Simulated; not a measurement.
# ZrCl (doublet): PBE, r2SCAN, PBE0, B3LYP, wB97M-V, B2PLYP, RPA-PBE over vertical spin and charge gaps, def2-SVP, part 2 of 3

Gaussian basis; def2-SVP, all electrons in the functionals, frozen cores in the correlation of double hybrids and RPA. The steps go on from the part before.

**14. B3LYP, charge 0, doublet**

The input, in.yaml:

```yaml
crystal:
  periodic: [false, false, false]
  atoms:
    - {symbol: Zr, position_ang: [0.000000, 0.000000, 0.000000]}
    - {symbol: Cl, position_ang: [0.000000, 0.000000, 2.304496]}
basis:
  gaussian: {orbitals: def2-SVP}
magnetization: {spin_polarized: true, initial_magnetization: 1}
hamiltonian: {xc: {name: B3LYP}}
```

Command:

```console
$ dft run in.yaml --threads 1 --pin off --events-out ev --progress --plain --max-ram 2393MiB
```

Standard output, shortened:

```text
Functional definition: B3LYP
  name "B3LYP"
  cite "Stephens, Devlin, Chabalowski & Frisch, J. Phys. Chem. 98, 11623 (1994) doi:10.1021/j100096a001"
  cite "Becke, Phys. Rev. A 38, 3098 (1988) doi:10.1103/PhysRevA.38.3098"
  cite "Lee, Yang & Parr, Phys. Rev. B 37, 785 (1988) doi:10.1103/PhysRevB.37.785"
  cite "Vosko, Wilk & Nusair, Can. J. Phys. 58, 1200 (1980) doi:10.1139/p80-159"
[...]
488 factors; integrals over basis functions are off by at most 1.1e-3 eV
[...]
mean field -13798.46030902 eV, -507.0840634241 hartree, gradient 4.2e-6 eV, S^2 1.128243; 9 other end points of the search recorded, 0 dependent functions left out
reference -13798.46049497 eV, -507.0840702579 hartree; 15, 14 occupied and 34, 35 virtual orbitals, 488 factors
Total energy: -13798.46049497 eV, -507.0840702579 hartree
```

It took 14 s on 1 thread of Arm Neoverse V1, shared host.

From the report: ⟨S²⟩ of the determinant 1.128 (pure doublet: 0.75).

**15. B3LYP, charge 0, quartet**

Edit in.yaml of step 14 so:

```diff
@@ -7,3 +7,3 @@
   gaussian: {orbitals: def2-SVP}
-magnetization: {spin_polarized: true, initial_magnetization: 1}
+magnetization: {spin_polarized: true, initial_magnetization: 3}
 hamiltonian: {xc: {name: B3LYP}}
```

Same command.

Standard output, shortened:

```text
Functional definition: B3LYP
  name "B3LYP"
  cite "Stephens, Devlin, Chabalowski & Frisch, J. Phys. Chem. 98, 11623 (1994) doi:10.1021/j100096a001"
  cite "Becke, Phys. Rev. A 38, 3098 (1988) doi:10.1103/PhysRevA.38.3098"
  cite "Lee, Yang & Parr, Phys. Rev. B 37, 785 (1988) doi:10.1103/PhysRevB.37.785"
  cite "Vosko, Wilk & Nusair, Can. J. Phys. 58, 1200 (1980) doi:10.1139/p80-159"
[...]
488 factors; integrals over basis functions are off by at most 1.1e-3 eV
[...]
mean field -13798.41659573 eV, -507.0824569903 hartree, gradient 7.9e-6 eV, S^2 3.752499; 9 other end points of the search recorded, 0 dependent functions left out
reference -13798.41678662 eV, -507.0824640056 hartree; 16, 13 occupied and 33, 36 virtual orbitals, 488 factors
Total energy: -13798.41678662 eV, -507.0824640056 hartree
```

It took 9 s on 1 thread of Arm Neoverse V1, shared host.

From the report: ⟨S²⟩ of the determinant 3.752 (pure quartet: 3.75).

From charge 0, doublet: +0.044 eV.

**16. B3LYP, charge 1, singlet**

Edit in.yaml of step 15 so:

```diff
@@ -7,3 +7,4 @@
   gaussian: {orbitals: def2-SVP}
-magnetization: {spin_polarized: true, initial_magnetization: 3}
+total_charge: 1
+magnetization: {spin_polarized: true, initial_magnetization: 0}
 hamiltonian: {xc: {name: B3LYP}}
```

Launched as before.

Standard output, shortened:

```text
Functional definition: B3LYP
  name "B3LYP"
  cite "Stephens, Devlin, Chabalowski & Frisch, J. Phys. Chem. 98, 11623 (1994) doi:10.1021/j100096a001"
  cite "Becke, Phys. Rev. A 38, 3098 (1988) doi:10.1103/PhysRevA.38.3098"
  cite "Lee, Yang & Parr, Phys. Rev. B 37, 785 (1988) doi:10.1103/PhysRevB.37.785"
  cite "Vosko, Wilk & Nusair, Can. J. Phys. 58, 1200 (1980) doi:10.1139/p80-159"
[...]
488 factors; integrals over basis functions are off by at most 1.1e-3 eV
[...]
mean field -13791.68950197 eV, -506.8352408543 hartree, gradient 1.5e-5 eV, S^2 1.000765; 11 other end points of the search recorded, 0 dependent functions left out
reference -13791.68971962 eV, -506.8352488529 hartree; 14, 14 occupied and 35, 35 virtual orbitals, 488 factors
Total energy: -13791.68971962 eV, -506.8352488529 hartree
```

Run time: 13 s. Hardware: 1 thread of Arm Neoverse V1, shared host.

From the report: ⟨S²⟩ of the determinant 1.001 (pure singlet: 0.00). The determinant is far from a pure spin state, so its energy mixes those of several spin states (harmless only where they are near-degenerate, as at dissociation).

From charge 0, doublet: +6.771 eV.

**17. B3LYP, charge 1, triplet**

Edit in.yaml of step 16 so:

```diff
@@ -8,3 +8,3 @@
 total_charge: 1
-magnetization: {spin_polarized: true, initial_magnetization: 0}
+magnetization: {spin_polarized: true, initial_magnetization: 2}
 hamiltonian: {xc: {name: B3LYP}}
```

Same command.

Standard output, shortened:

```text
Functional definition: B3LYP
  name "B3LYP"
  cite "Stephens, Devlin, Chabalowski & Frisch, J. Phys. Chem. 98, 11623 (1994) doi:10.1021/j100096a001"
  cite "Becke, Phys. Rev. A 38, 3098 (1988) doi:10.1103/PhysRevA.38.3098"
  cite "Lee, Yang & Parr, Phys. Rev. B 37, 785 (1988) doi:10.1103/PhysRevB.37.785"
  cite "Vosko, Wilk & Nusair, Can. J. Phys. 58, 1200 (1980) doi:10.1139/p80-159"
[...]
488 factors; integrals over basis functions are off by at most 1.1e-3 eV
[...]
mean field -13791.86701875 eV, -506.8417644757 hartree, gradient 7.9e-6 eV, S^2 2.003962; 6 other end points of the search recorded, 0 dependent functions left out
reference -13791.86723587 eV, -506.8417724547 hartree; 15, 13 occupied and 34, 36 virtual orbitals, 488 factors
Total energy: -13791.86723587 eV, -506.8417724547 hartree
```

Run time: 8.5 s. Hardware: 1 thread of Arm Neoverse V1, shared host.

From the report: ⟨S²⟩ of the determinant 2.004 (pure triplet: 2.00).

From charge 0, doublet: +6.593 eV.

**18. wB97M-V, charge 0, doublet**

The input, in.yaml:

```yaml
crystal:
  periodic: [false, false, false]
  atoms:
    - {symbol: Zr, position_ang: [0.000000, 0.000000, 0.000000]}
    - {symbol: Cl, position_ang: [0.000000, 0.000000, 2.304496]}
basis:
  gaussian: {orbitals: def2-SVP}
magnetization: {spin_polarized: true, initial_magnetization: 1}
hamiltonian: {xc: {name: wB97M-V}}
output: {forces: true, orbitals: {seedname: orbitals}}
```

The command is unchanged.

Standard output:

```text
Functional definition: wB97M-V
  name "wB97M-V"
  cite "Mardirossian & Head-Gordon, J. Chem. Phys. 144, 214110 (2016) doi:10.1063/1.4952647"
  cite "Becke, J. Chem. Phys. 107, 8554 (1997) doi:10.1063/1.475007"
  cite "Vydrov & Van Voorhis, J. Chem. Phys. 133, 244103 (2010) doi:10.1063/1.3521275"
  # Of w^i u^j: cxij and so on, Table III.
  parameter omega = 0.3/bohr
  parameter cx = 0.15
  parameter cx01 = 1.007
  parameter cx10 = 0.259
  parameter css00 = 0.443
  parameter css04 = -1.437
  parameter css10 = -4.535
  parameter css20 = -3.390
  parameter css43 = 4.278
  parameter cos00 = 1.000
  parameter cos10 = 1.358
  parameter cos20 = 2.924
  parameter cos21 = -8.812
  parameter cos60 = -1.390
  parameter cos61 = 9.142
  parameter b = 6.0
  parameter c = 0.01
  gx(w, u) = 1 - cx + cx01*u + cx10*w
  gss(w, u) = css00 + css04*u^4 + css10*w + css20*w^2 + css43*w^4*u^3
  gos(w, u) = cos00 + cos10*w + (cos20 + cos21*u)*w^2 + (cos60 + cos61*u)*w^6
  exchange = spin_sum(e_x_unif_sr(omega)*gx(b97_w, b97_u_x)) + cx*exact_x_sr(omega) + exact_x_lr(omega)
  correlation = spin_sum(e_c_pw_mod_same_spin*gss(b97_w, b97_u_same))
      + integral(e_c_pw_mod_opposite_spin*gos(b97_w_opposite, b97_u_opposite)) + vv10(b, c)
488 factors; integrals over basis functions are off by at most 1.1e-3 eV
119 factors; integrals over basis functions are off by at most 7.2e-5 eV
mean field evaluation 1: about -13793.6524 eV, gradient 1.1e1 eV
mean field evaluation 2: about -13793.9730 eV, gradient 1.2e1 eV
mean field evaluation 4: about -13794.7490 eV, gradient 5.9e-1 eV
mean field evaluation 8: about -13794.7855 eV, gradient 1.9e-1 eV
mean field evaluation 16: about -13794.7900 eV, gradient 6.6e-3 eV
mean field evaluation 32: about -13794.7902 eV, gradient 9.3e-2 eV
mean field evaluation 64: about -13794.2967 eV, gradient 3.8e0 eV
mean field -13794.79029411 eV, -506.9491928640 hartree, gradient 1.4e-7 eV, S^2 0.815919; 6 other end points of the search recorded, 0 dependent functions left out
the calculation of the forces begins
reference -13794.79033675 eV, -506.9491944307 hartree; 15, 14 occupied and 34, 35 virtual orbitals, 488 factors
Total energy: -13794.79033675 eV, -506.9491944307 hartree
Atom 0 at     0.000000     0.000000     0.000000 Å, force    -0.000000     0.000000     0.206228 eV/Å
Atom 1 at     0.000000     0.000000     2.304496 Å, force    -0.000000    -0.000000    -0.206228 eV/Å
Dipole moment:     0.000000    -0.000000    -0.520958 e Å
```

Run time: 61 s. Hardware: 1 thread of Arm Neoverse V1, shared host; peak memory 0.28 GiB.

From the report: ⟨S²⟩ of the determinant 0.816 (pure doublet: 0.75).

**19. wB97M-V, charge 0, quartet**

Edit in.yaml of step 18 so:

```diff
@@ -7,3 +7,3 @@
   gaussian: {orbitals: def2-SVP}
-magnetization: {spin_polarized: true, initial_magnetization: 1}
+magnetization: {spin_polarized: true, initial_magnetization: 3}
 hamiltonian: {xc: {name: wB97M-V}}
```

Same command.

Standard output:

```text
Functional definition: wB97M-V
  name "wB97M-V"
  cite "Mardirossian & Head-Gordon, J. Chem. Phys. 144, 214110 (2016) doi:10.1063/1.4952647"
  cite "Becke, J. Chem. Phys. 107, 8554 (1997) doi:10.1063/1.475007"
  cite "Vydrov & Van Voorhis, J. Chem. Phys. 133, 244103 (2010) doi:10.1063/1.3521275"
  # Of w^i u^j: cxij and so on, Table III.
  parameter omega = 0.3/bohr
  parameter cx = 0.15
  parameter cx01 = 1.007
  parameter cx10 = 0.259
  parameter css00 = 0.443
  parameter css04 = -1.437
  parameter css10 = -4.535
  parameter css20 = -3.390
  parameter css43 = 4.278
  parameter cos00 = 1.000
  parameter cos10 = 1.358
  parameter cos20 = 2.924
  parameter cos21 = -8.812
  parameter cos60 = -1.390
  parameter cos61 = 9.142
  parameter b = 6.0
  parameter c = 0.01
  gx(w, u) = 1 - cx + cx01*u + cx10*w
  gss(w, u) = css00 + css04*u^4 + css10*w + css20*w^2 + css43*w^4*u^3
  gos(w, u) = cos00 + cos10*w + (cos20 + cos21*u)*w^2 + (cos60 + cos61*u)*w^6
  exchange = spin_sum(e_x_unif_sr(omega)*gx(b97_w, b97_u_x)) + cx*exact_x_sr(omega) + exact_x_lr(omega)
  correlation = spin_sum(e_c_pw_mod_same_spin*gss(b97_w, b97_u_same))
      + integral(e_c_pw_mod_opposite_spin*gos(b97_w_opposite, b97_u_opposite)) + vv10(b, c)
488 factors; integrals over basis functions are off by at most 1.1e-3 eV
119 factors; integrals over basis functions are off by at most 7.2e-5 eV
mean field evaluation 1: about -13793.8241 eV, gradient 9.1e0 eV
mean field evaluation 2: about -13794.3656 eV, gradient 5.6e0 eV
mean field evaluation 4: about -13794.5744 eV, gradient 6.0e-1 eV
mean field evaluation 8: about -13794.6094 eV, gradient 1.4e-1 eV
mean field evaluation 16: about -13794.6118 eV, gradient 5.9e-4 eV
mean field evaluation 32: about -13794.6872 eV, gradient 5.2e-2 eV
mean field evaluation 64: about -13794.6085 eV, gradient 5.6e-1 eV
mean field -13794.68672354 eV, -506.9453867157 hartree, gradient 1.3e-5 eV, S^2 3.753034; 8 other end points of the search recorded, 0 dependent functions left out
the calculation of the forces begins
reference -13794.68676417 eV, -506.9453882086 hartree; 16, 13 occupied and 33, 36 virtual orbitals, 488 factors
Total energy: -13794.68676417 eV, -506.9453882086 hartree
Atom 0 at     0.000000     0.000000     0.000000 Å, force    -0.000001     0.000001    -0.827190 eV/Å
Atom 1 at     0.000000     0.000000     2.304496 Å, force     0.000001    -0.000001     0.827190 eV/Å
Dipole moment:    -0.000007    -0.000001    -0.776184 e Å
```

It took 48 s on 1 thread of Arm Neoverse V1, shared host; peak memory 0.27 GiB.

From the report: ⟨S²⟩ of the determinant 3.753 (pure quartet: 3.75).

From charge 0, doublet: +0.104 eV.

**20. wB97M-V, charge 1, singlet**

Edit in.yaml of step 19 so:

```diff
@@ -7,3 +7,4 @@
   gaussian: {orbitals: def2-SVP}
-magnetization: {spin_polarized: true, initial_magnetization: 3}
+total_charge: 1
+magnetization: {spin_polarized: true, initial_magnetization: 0}
 hamiltonian: {xc: {name: wB97M-V}}
```

The command is unchanged.

Standard output:

```text
Functional definition: wB97M-V
  name "wB97M-V"
  cite "Mardirossian & Head-Gordon, J. Chem. Phys. 144, 214110 (2016) doi:10.1063/1.4952647"
  cite "Becke, J. Chem. Phys. 107, 8554 (1997) doi:10.1063/1.475007"
  cite "Vydrov & Van Voorhis, J. Chem. Phys. 133, 244103 (2010) doi:10.1063/1.3521275"
  # Of w^i u^j: cxij and so on, Table III.
  parameter omega = 0.3/bohr
  parameter cx = 0.15
  parameter cx01 = 1.007
  parameter cx10 = 0.259
  parameter css00 = 0.443
  parameter css04 = -1.437
  parameter css10 = -4.535
  parameter css20 = -3.390
  parameter css43 = 4.278
  parameter cos00 = 1.000
  parameter cos10 = 1.358
  parameter cos20 = 2.924
  parameter cos21 = -8.812
  parameter cos60 = -1.390
  parameter cos61 = 9.142
  parameter b = 6.0
  parameter c = 0.01
  gx(w, u) = 1 - cx + cx01*u + cx10*w
  gss(w, u) = css00 + css04*u^4 + css10*w + css20*w^2 + css43*w^4*u^3
  gos(w, u) = cos00 + cos10*w + (cos20 + cos21*u)*w^2 + (cos60 + cos61*u)*w^6
  exchange = spin_sum(e_x_unif_sr(omega)*gx(b97_w, b97_u_x)) + cx*exact_x_sr(omega) + exact_x_lr(omega)
  correlation = spin_sum(e_c_pw_mod_same_spin*gss(b97_w, b97_u_same))
      + integral(e_c_pw_mod_opposite_spin*gos(b97_w_opposite, b97_u_opposite)) + vv10(b, c)
488 factors; integrals over basis functions are off by at most 1.1e-3 eV
119 factors; integrals over basis functions are off by at most 7.2e-5 eV
mean field evaluation 1: about -13780.3949 eV, gradient 3.0e1 eV
mean field evaluation 2: about -13751.7847 eV, gradient 8.3e1 eV
mean field evaluation 4: about -13787.1870 eV, gradient 2.1e0 eV
mean field evaluation 8: about -13787.3662 eV, gradient 2.1e-1 eV
mean field evaluation 16: about -13787.3698 eV, gradient 3.4e-4 eV
mean field evaluation 32: about -13787.9396 eV, gradient 1.3e0 eV
mean field evaluation 64: about -13787.8221 eV, gradient 1.4e0 eV
mean field -13788.03898316 eV, -506.7010867627 hartree, gradient 1.2e-5 eV, S^2 1.000814; 8 other end points of the search recorded, 0 dependent functions left out
the calculation of the forces begins
reference -13788.03904545 eV, -506.7010890516 hartree; 14, 14 occupied and 35, 35 virtual orbitals, 488 factors
Total energy: -13788.03904545 eV, -506.7010890516 hartree
Atom 0 at     0.000000     0.000000     0.000000 Å, force    -0.000000     0.000000     1.072373 eV/Å
Atom 1 at     0.000000     0.000000     2.304496 Å, force    -0.000000    -0.000000    -1.072373 eV/Å
Dipole moment:     0.000000    -0.000000    -1.370587 e Å
```

Wall time 38 s (1 thread of Arm Neoverse V1, shared host); peak memory 0.27 GiB.

From the report: ⟨S²⟩ of the determinant 1.001 (pure singlet: 0.00). The determinant is far from a pure spin state, so its energy mixes those of several spin states (harmless only where they are near-degenerate, as at dissociation).

From charge 0, doublet: +6.751 eV.

**21. wB97M-V, charge 1, triplet**

Edit in.yaml of step 20 so:

```diff
@@ -8,3 +8,3 @@
 total_charge: 1
-magnetization: {spin_polarized: true, initial_magnetization: 0}
+magnetization: {spin_polarized: true, initial_magnetization: 2}
 hamiltonian: {xc: {name: wB97M-V}}
```

Same command.

Standard output:

```text
Functional definition: wB97M-V
  name "wB97M-V"
  cite "Mardirossian & Head-Gordon, J. Chem. Phys. 144, 214110 (2016) doi:10.1063/1.4952647"
  cite "Becke, J. Chem. Phys. 107, 8554 (1997) doi:10.1063/1.475007"
  cite "Vydrov & Van Voorhis, J. Chem. Phys. 133, 244103 (2010) doi:10.1063/1.3521275"
  # Of w^i u^j: cxij and so on, Table III.
  parameter omega = 0.3/bohr
  parameter cx = 0.15
  parameter cx01 = 1.007
  parameter cx10 = 0.259
  parameter css00 = 0.443
  parameter css04 = -1.437
  parameter css10 = -4.535
  parameter css20 = -3.390
  parameter css43 = 4.278
  parameter cos00 = 1.000
  parameter cos10 = 1.358
  parameter cos20 = 2.924
  parameter cos21 = -8.812
  parameter cos60 = -1.390
  parameter cos61 = 9.142
  parameter b = 6.0
  parameter c = 0.01
  gx(w, u) = 1 - cx + cx01*u + cx10*w
  gss(w, u) = css00 + css04*u^4 + css10*w + css20*w^2 + css43*w^4*u^3
  gos(w, u) = cos00 + cos10*w + (cos20 + cos21*u)*w^2 + (cos60 + cos61*u)*w^6
  exchange = spin_sum(e_x_unif_sr(omega)*gx(b97_w, b97_u_x)) + cx*exact_x_sr(omega) + exact_x_lr(omega)
  correlation = spin_sum(e_c_pw_mod_same_spin*gss(b97_w, b97_u_same))
      + integral(e_c_pw_mod_opposite_spin*gos(b97_w_opposite, b97_u_opposite)) + vv10(b, c)
488 factors; integrals over basis functions are off by at most 1.1e-3 eV
119 factors; integrals over basis functions are off by at most 7.2e-5 eV
mean field evaluation 1: about -13781.6640 eV, gradient 2.9e1 eV
mean field evaluation 2: about -13776.3438 eV, gradient 4.5e1 eV
mean field evaluation 4: about -13787.2923 eV, gradient 1.6e0 eV
mean field evaluation 8: about -13787.4738 eV, gradient 6.7e-1 eV
mean field evaluation 16: about -13787.8430 eV, gradient 6.1e-2 eV
mean field evaluation 32: about -13788.2221 eV, gradient 6.2e-5 eV
mean field evaluation 64: about -13787.9723 eV, gradient 9.3e-1 eV
mean field -13788.22207862 eV, -506.7078153965 hartree, gradient 1.1e-8 eV, S^2 2.003496; 5 other end points of the search recorded, 0 dependent functions left out
the calculation of the forces begins
reference -13788.22213795 eV, -506.7078175770 hartree; 15, 13 occupied and 34, 36 virtual orbitals, 488 factors
Total energy: -13788.22213795 eV, -506.7078175770 hartree
Atom 0 at     0.000000     0.000000     0.000000 Å, force    -0.000000    -0.000000     1.041191 eV/Å
Atom 1 at     0.000000     0.000000     2.304496 Å, force    -0.000000    -0.000000    -1.041191 eV/Å
Dipole moment:     0.000000    -0.000000    -1.374371 e Å
```

It took 94 s on 1 thread of Arm Neoverse V1, shared host; peak memory 0.28 GiB.

From the report: ⟨S²⟩ of the determinant 2.003 (pure triplet: 2.00).

From charge 0, doublet: +6.568 eV.

**22. B2PLYP, charge 0, doublet**

The input, in.yaml:

```yaml
crystal:
  periodic: [false, false, false]
  atoms:
    - {symbol: Zr, position_ang: [0.000000, 0.000000, 0.000000]}
    - {symbol: Cl, position_ang: [0.000000, 0.000000, 2.304496]}
basis:
  gaussian: {orbitals: def2-SVP}
magnetization: {spin_polarized: true, initial_magnetization: 1}
hamiltonian: {xc: {name: B2PLYP}}
correlation: {electrons: outside_noble_gas}
```

Same command.

Standard output, shortened:

```text
Functional definition: B2PLYP
  name "B2PLYP"
  cite "Grimme, J. Chem. Phys. 124, 034108 (2006) doi:10.1063/1.2148954"
  cite "Becke, Phys. Rev. A 38, 3098 (1988) doi:10.1103/PhysRevA.38.3098"
  cite "Lee, Yang & Parr, Phys. Rev. B 37, 785 (1988) doi:10.1103/PhysRevB.37.785"
[...]
488 factors; integrals over basis functions are off by at most 1.1e-3 eV
[...]
mean field -13787.50286426 eV, -506.6813847566 hartree, gradient 2.7e-6 eV, S^2 1.234221; 9 other end points of the search recorded, 0 dependent functions left out
9 core orbitals not correlated: weight in the atoms' cores, before any rotation towards them, 0.994 or more for the frozen orbitals, at most 0.005 for the correlated occupied ones
reference -13787.50298186 eV, -506.6813890781 hartree; 6, 5 occupied and 34, 35 virtual orbitals, 488 factors
second order -6.25410016 eV of doubles, -0.00000000 eV of singles
Total energy: -13789.19158890 eV, -506.7434442423 hartree
```

Wall time 28 s (1 thread of Arm Neoverse V1, shared host).

From the report: ⟨S²⟩ of the determinant 1.234 (pure doublet: 0.75).

(Continued in part 3 of 3.)
